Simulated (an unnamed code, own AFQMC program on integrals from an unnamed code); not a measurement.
# GeHO (doublet): quantum Monte Carlo beside coupled cluster at distance Ge1–O2 = 3.643 Å, cc-pVDZ, part 2 of 2

unnamed code, Gaussian basis, and an in-house AFQMC program on its integrals; all values are calculated; cc-pVDZ, frozen cores. The steps go on from the part before.

## (8) CCSD(T) on UHF

in.yaml reads:

```yaml
crystal:
  periodic: [false, false, false]
  atoms:
    - {symbol: Ge, position_ang: [0.000000, -0.070174, 0.639557]}
    - {symbol: O, position_ang: [0.000000, 0.233803, -2.990739]}
    - {symbol: H, position_ang: [0.000000, 1.346056, 1.381642]}
basis:
  gaussian: {orbitals: cc-pVDZ}
magnetization: {spin_polarized: true, initial_magnetization: 1}
correlation: {method: ccsd_t, electrons: outside_noble_gas, hamiltonian_folder: ham}
```

The run is started by

```sh
> dft run in.yaml --threads 1 --pin off --events-out ev --progress --plain --max-ram 1382MiB
```

The log of the run, shortened:

```text
Functional definition: HF
  name "HF"
  cite "Fock, Z. Phys. 61, 126 (1930) doi:10.1007/BF01340294"
  parent pbe
[...]
503 factors; integrals over basis functions are off by at most 9.6e-4 eV
[...]
mean field -58522.34792476 eV, -2150.6566183629 hartree, gradient 1.0e-7 eV, S^2 1.765957; 47 other end points of the search recorded, 0 dependent functions left out
determinant -58522.34792476 eV, -2150.6566183629 hartree, with singles and doubles -58527.79426134 eV, -2150.8567675405 hartree
determinant -58522.31562545 eV, -2150.6554313851 hartree, with singles and doubles -58527.77516835 eV, -2150.8560658858 hartree
determinant -58522.30879506 eV, -2150.6551803727 hartree, with singles and doubles -58527.76887892 eV, -2150.8558347538 hartree
determinant -58522.28557834 eV, -2150.6543271741 hartree, with singles and doubles -58527.72954460 eV, -2150.8543892442 hartree
[...]
determinant -58522.30879506 eV, -2150.6551803727 hartree, with singles and doubles -58527.76995374 eV, -2150.8558742526 hartree
determinant -58522.28557834 eV, -2150.6543271741 hartree, with singles and doubles -58527.72947411 eV, -2150.8543866535 hartree
determinant -58522.28323496 eV, -2150.6542410564 hartree, with singles and doubles -58527.72509572 eV, -2150.8542257508 hartree
determinant -58522.23515939 eV, -2150.6524743117 hartree, with singles and doubles -58527.68471549 eV, -2150.8527418048 hartree
15 core orbitals not correlated: weight in the atoms' cores, before any rotation towards them, 1.000 or more for the frozen orbitals, at most 0.000 for the correlated occupied ones
reference -58522.34792476 eV, -2150.6566183629 hartree; 6, 5 occupied and 25, 26 virtual orbitals, 503 factors
second order -4.44528471 eV of doubles, -0.00000000 eV of singles
cycle   1  -5.44669115 eV  change    4.7e-6 eV  update   5.9e-6
perturbative correction -0.06149431 eV, -0.0022598741 hartree
Total energy: -58527.85611021 eV, -2150.8590404447 hartree
```

Wall time 36 s (1 thread of Intel Xeon Platinum 8488C (Sapphire Rapids), shared host).

From the report: ⟨S²⟩ of the determinant 1.766 (pure doublet: 0.75); correlation -5.5082 eV; T1 0.011; largest double amplitude 0.08. The determinant is far from a pure spin state, so its energy mixes those of several spin states (harmless only where they are near-degenerate, as at dissociation).

This run also writes the integrals to the folder ham.

## (9) CCSDT(Q) on UHF

in.yaml: that of step 8 with these lines changed.

```diff
@@ -9,2 +9,2 @@
 magnetization: {spin_polarized: true, initial_magnetization: 1}
-correlation: {method: ccsd_t, electrons: outside_noble_gas, hamiltonian_folder: ham}
+correlation: {method: ccsdt_q, electrons: outside_noble_gas}
```

The command is unchanged.

The log of the run, shortened:

```text
Functional definition: HF
  name "HF"
  cite "Fock, Z. Phys. 61, 126 (1930) doi:10.1007/BF01340294"
  parent pbe
[...]
810 factors; integrals over basis functions are off by at most 1.1e-7 eV
[...]
mean field -58522.34796308 eV, -2150.6566197710 hartree, gradient 1.6e-6 eV, S^2 1.765958; 47 other end points of the search recorded, 0 dependent functions left out
determinant -58522.34796308 eV, -2150.6566197710 hartree, with singles and doubles -58527.79431047 eV, -2150.8567693460 hartree
determinant -58522.31566139 eV, -2150.6554327057 hartree, with singles and doubles -58527.77521394 eV, -2150.8560675615 hartree
determinant -58522.30883212 eV, -2150.6551817349 hartree, with singles and doubles -58527.76892610 eV, -2150.8558364874 hartree
determinant -58522.28562188 eV, -2150.6543287743 hartree, with singles and doubles -58527.72959860 eV, -2150.8543912286 hartree
[...]
determinant -58522.28562188 eV, -2150.6543287743 hartree, with singles and doubles -58527.72952802 eV, -2150.8543886347 hartree
determinant -58522.28328209 eV, -2150.6542427883 hartree, with singles and doubles -58527.72515292 eV, -2150.8542278527 hartree
determinant -58522.23519676 eV, -2150.6524756851 hartree, with singles and doubles -58527.68476617 eV, -2150.8527436673 hartree
15 core orbitals not correlated: weight in the atoms' cores, before any rotation towards them, 1.000 or more for the frozen orbitals, at most 0.000 for the correlated occupied ones
reference -58522.34796308 eV, -2150.6566197710 hartree; 6, 5 occupied and 25, 26 virtual orbitals, 810 factors
second order -4.44530641 eV of doubles, -0.00000000 eV of singles
cycle   1  -5.17226430 eV  change   -7.3e-1 eV  update   6.5e-2
[...]
cycle 145  -5.53154255 eV  change    4.3e-8 eV  update   3.2e-7
perturbative correction -0.00849407 eV, -0.0003121514 hartree
Total energy: -58527.88799970 eV, -2150.8602123616 hartree
```

Wall time 77 s (1 thread of Intel Xeon Platinum 8488C (Sapphire Rapids), shared host); peak memory 0.28 GiB.

From the report: ⟨S²⟩ of the determinant 1.766 (pure doublet: 0.75); correlation -5.5400 eV; T1 0.018; largest double amplitude 0.21. The determinant is far from a pure spin state, so its energy mixes those of several spin states (harmless only where they are near-degenerate, as at dissociation).

## (10) Phaseless AFQMC, CISD trial on UHF

It reads the integrals that the CCSD(T) run on this determinant wrote.

The run is started by

```sh
> afqmc ham --method phaseless --trial cisd --walkers 60 --populations 1 --least-time 40 --time-step 0.005 --steps-per-block 50 --equilibration-blocks 40 --max-blocks 300 --target-error 0.0008 --factor-cut 1e-05 --start spin_pure --seed 4534 --release-times 0.24,0.51,0.99,1.62,2.4 --release-step 0.03 --release-every 4 --taylor-order 6
```

The log of the run:

```text
orbitals 31  electrons 6 5  factors 202 of 503
reference energy -2150.65661836 Eh
CCSD correlation -0.20016200 Eh in 30 cycles, weight of the determinant in the CISD state 0.9055
energy of the start -2150.853957 Eh
 block  time / (1/Eh)  mean weight  energy / Eh
     1     0.250  1.0017  -2150.853223
     2     0.500  1.0008  -2150.853938
     3     0.750  0.9996  -2150.854898
     4     1.000  1.0000  -2150.859049
     5     1.250  0.9997  -2150.857534
     6     1.500  0.9986  -2150.857723
     7     1.750  1.0014  -2150.858748
     8     2.000  0.9998  -2150.859398
     9     2.250  1.0025  -2150.858520
    10     2.500  0.9980  -2150.858873
    11     2.750  1.0002  -2150.857070
    16     4.000  0.9998  -2150.861993
    21     5.250  0.9990  -2150.857524
    26     6.500  1.0001  -2150.859501
    31     7.750  0.9997  -2150.858937
    36     9.000  0.9982  -2150.860863
    41    10.250  1.0013  -2150.858856
    46    11.500  0.9985  -2150.866336
    51    12.750  0.9998  -2150.858893
    56    14.000  1.0003  -2150.862801
    61    15.250  1.0006  -2150.857613
    66    16.500  0.9971  -2150.858908
    71    17.750  0.9976  -2150.860390
    76    19.000  0.9996  -2150.860663
    81    20.250  0.9987  -2150.859401
    86    21.500  0.9987  -2150.857884
    91    22.750  0.9972  -2150.860390
    96    24.000  1.0009  -2150.855135
   101    25.250  0.9979  -2150.860099
   106    26.500  0.9996  -2150.861885
   111    27.750  1.0031  -2150.859724
   116    29.000  1.0001  -2150.859616
   121    30.250  1.0028  -2150.857678
   126    31.500  0.9982  -2150.863676
   131    32.750  1.0019  -2150.860488
   136    34.000  1.0007  -2150.851649
   141    35.250  1.0030  -2150.855493
   146    36.500  1.0010  -2150.853445
   151    37.750  0.9992  -2150.858120
   156    39.000  1.0015  -2150.857811
   161    40.250  1.0026  -2150.856839
   166    41.500  1.0006  -2150.853738
   171    42.750  1.0037  -2150.854754
   176    44.000  1.0003  -2150.864875
   181    45.250  0.9986  -2150.859540
   186    46.500  0.9987  -2150.859815
   191    47.750  0.9993  -2150.859598
   196    49.000  0.9984  -2150.853431
blocks merged  error / Eh  count
     1  0.000272  160
     2  0.000323  80
     4  0.000375  40
     8  0.000410  20
    16  0.000485  10
released: time / (1/Eh)  energy / Eh  error  mean overlap
  0.24  -2150.860401  0.000515  0.9961
  0.51  -2150.860398  0.000562  0.9971
  0.99  -2150.860305  0.000775  0.9960
  1.62  -2150.861351  0.000895  0.9960
  2.40  -2150.861081  0.001029  0.9876
energy -2150.859203 +/- 0.000410 Eh
```

Energy -58527.8605 ± 0.0112 eV. The run doesn't count as converged. Caveats: constraint bias not in the error; halves of the run differ.

## (11) Phaseless AFQMC, single-determinant trial on UHF

It reads the integrals that the CCSD(T) run on this determinant wrote.

The run is started by

```sh
> afqmc ham --method phaseless --trial hf --walkers 120 --populations 1 --least-time 40 --time-step 0.005 --steps-per-block 20 --equilibration-blocks 160 --max-blocks 600 --target-error 0.0024000000000000002 --factor-cut 1e-05 --start spin_pure --seed 1516 --taylor-order 6
```

The log of the run:

```text
orbitals 31  electrons 6 5  factors 202 of 503
reference energy -2150.65661836 Eh
CCSD correlation -0.20016200 Eh in 30 cycles, weight of the determinant in the CISD state 0.9055
energy of the start -2150.657063 Eh
 block  time / (1/Eh)  mean weight  energy / Eh
     1     0.100  1.0030  -2150.711897
     2     0.200  1.0010  -2150.736727
     3     0.300  1.0017  -2150.753707
     4     0.400  1.0013  -2150.769550
     5     0.500  1.0014  -2150.793267
     6     0.600  1.0026  -2150.809873
     7     0.700  1.0008  -2150.843072
     8     0.800  1.0008  -2150.850737
     9     0.900  1.0018  -2150.851140
    10     1.000  1.0003  -2150.843070
    15     1.500  1.0000  -2150.854551
    29     2.900  1.0003  -2150.839226
    43     4.300  0.9997  -2150.868897
    57     5.700  0.9987  -2150.852731
    71     7.100  1.0001  -2150.858454
    85     8.500  0.9995  -2150.851326
    99     9.900  1.0001  -2150.840405
   113    11.300  1.0017  -2150.879639
   127    12.700  0.9982  -2150.864767
   141    14.100  1.0034  -2150.865073
   155    15.500  1.0019  -2150.882457
   169    16.900  1.0020  -2150.861055
   183    18.300  0.9991  -2150.833040
   197    19.700  0.9979  -2150.857067
   211    21.100  1.0014  -2150.865359
   225    22.500  1.0034  -2150.858884
   239    23.900  0.9892  -2150.847491
   253    25.300  0.9985  -2150.858884
   267    26.700  1.0018  -2150.870031
   281    28.100  1.0009  -2150.857876
   295    29.500  1.0019  -2150.868117
   309    30.900  0.9995  -2150.841303
   323    32.300  0.9988  -2150.865944
   337    33.700  1.0018  -2150.872501
   351    35.100  1.0018  -2150.844370
   365    36.500  0.9955  -2150.845970
   379    37.900  0.9976  -2150.864988
   393    39.300  1.0014  -2150.843382
   407    40.700  0.9980  -2150.846888
   421    42.100  1.0002  -2150.883188
   435    43.500  0.9989  -2150.850032
   449    44.900  0.9991  -2150.844535
   463    46.300  1.0012  -2150.864536
   477    47.700  0.9972  -2150.849473
   491    49.100  0.9997  -2150.837880
   505    50.500  1.0022  -2150.846497
   519    51.900  0.9986  -2150.870275
   533    53.300  1.0016  -2150.859358
   547    54.700  1.0001  -2150.862554
blocks merged  error / Eh  count
     1  0.000756  400
     2  0.000995  200
     4  0.001252  100
     8  0.001570  50
    16  0.001799  25
    32  0.002031  12
energy -2150.857851 +/- 0.001799 Eh
```

Energy -58527.8237 ± 0.0490 eV. Caveats: constraint bias not in the error.

## (12) All levels side by side

On the UHF determinant, counted from CCSDT(Q) (a yardstick, not exact):

| level | energy (eV) | from CCSDT(Q) (kcal/mol) | statistical error (kcal/mol) |
| --- | --- | --- | --- |
| HF | -58522.3479 | +127.76 |  |
| MP2 | -58526.7932 | +25.25 |  |
| CCSD | -58527.7946 | +2.15 |  |
| CCSD(T) | -58527.8561 | +0.74 |  |
| CCSDT(Q) | -58527.8880 | 0.00 |  |
| Phaseless AFQMC, single-determinant trial, step 0.005, 120 walkers | -58527.8237 | +1.48 | 1.13 |

The functionals' totals stand on their own zeros and serve differences with other points: PBE -58563.770 eV; r2SCAN -58573.121 eV; PBE0 -58565.229 eV; B3LYP -58575.949 eV; wB97M-V -58570.725 eV; B2PLYP -58561.561 eV.

## (13) Outcome

This closing draws on all 2 parts.

| quantity | value |
| --- | --- |
| CCSD(T) on UHF from CCSDT(Q) | +0.74 kcal/mol |
| Phaseless AFQMC, single-determinant trial on UHF from CCSDT(Q) | +1.48 ± 1.13 kcal/mol |

In words: Error bars are statistical and leave out the constraint, the time step and what remains of the start.
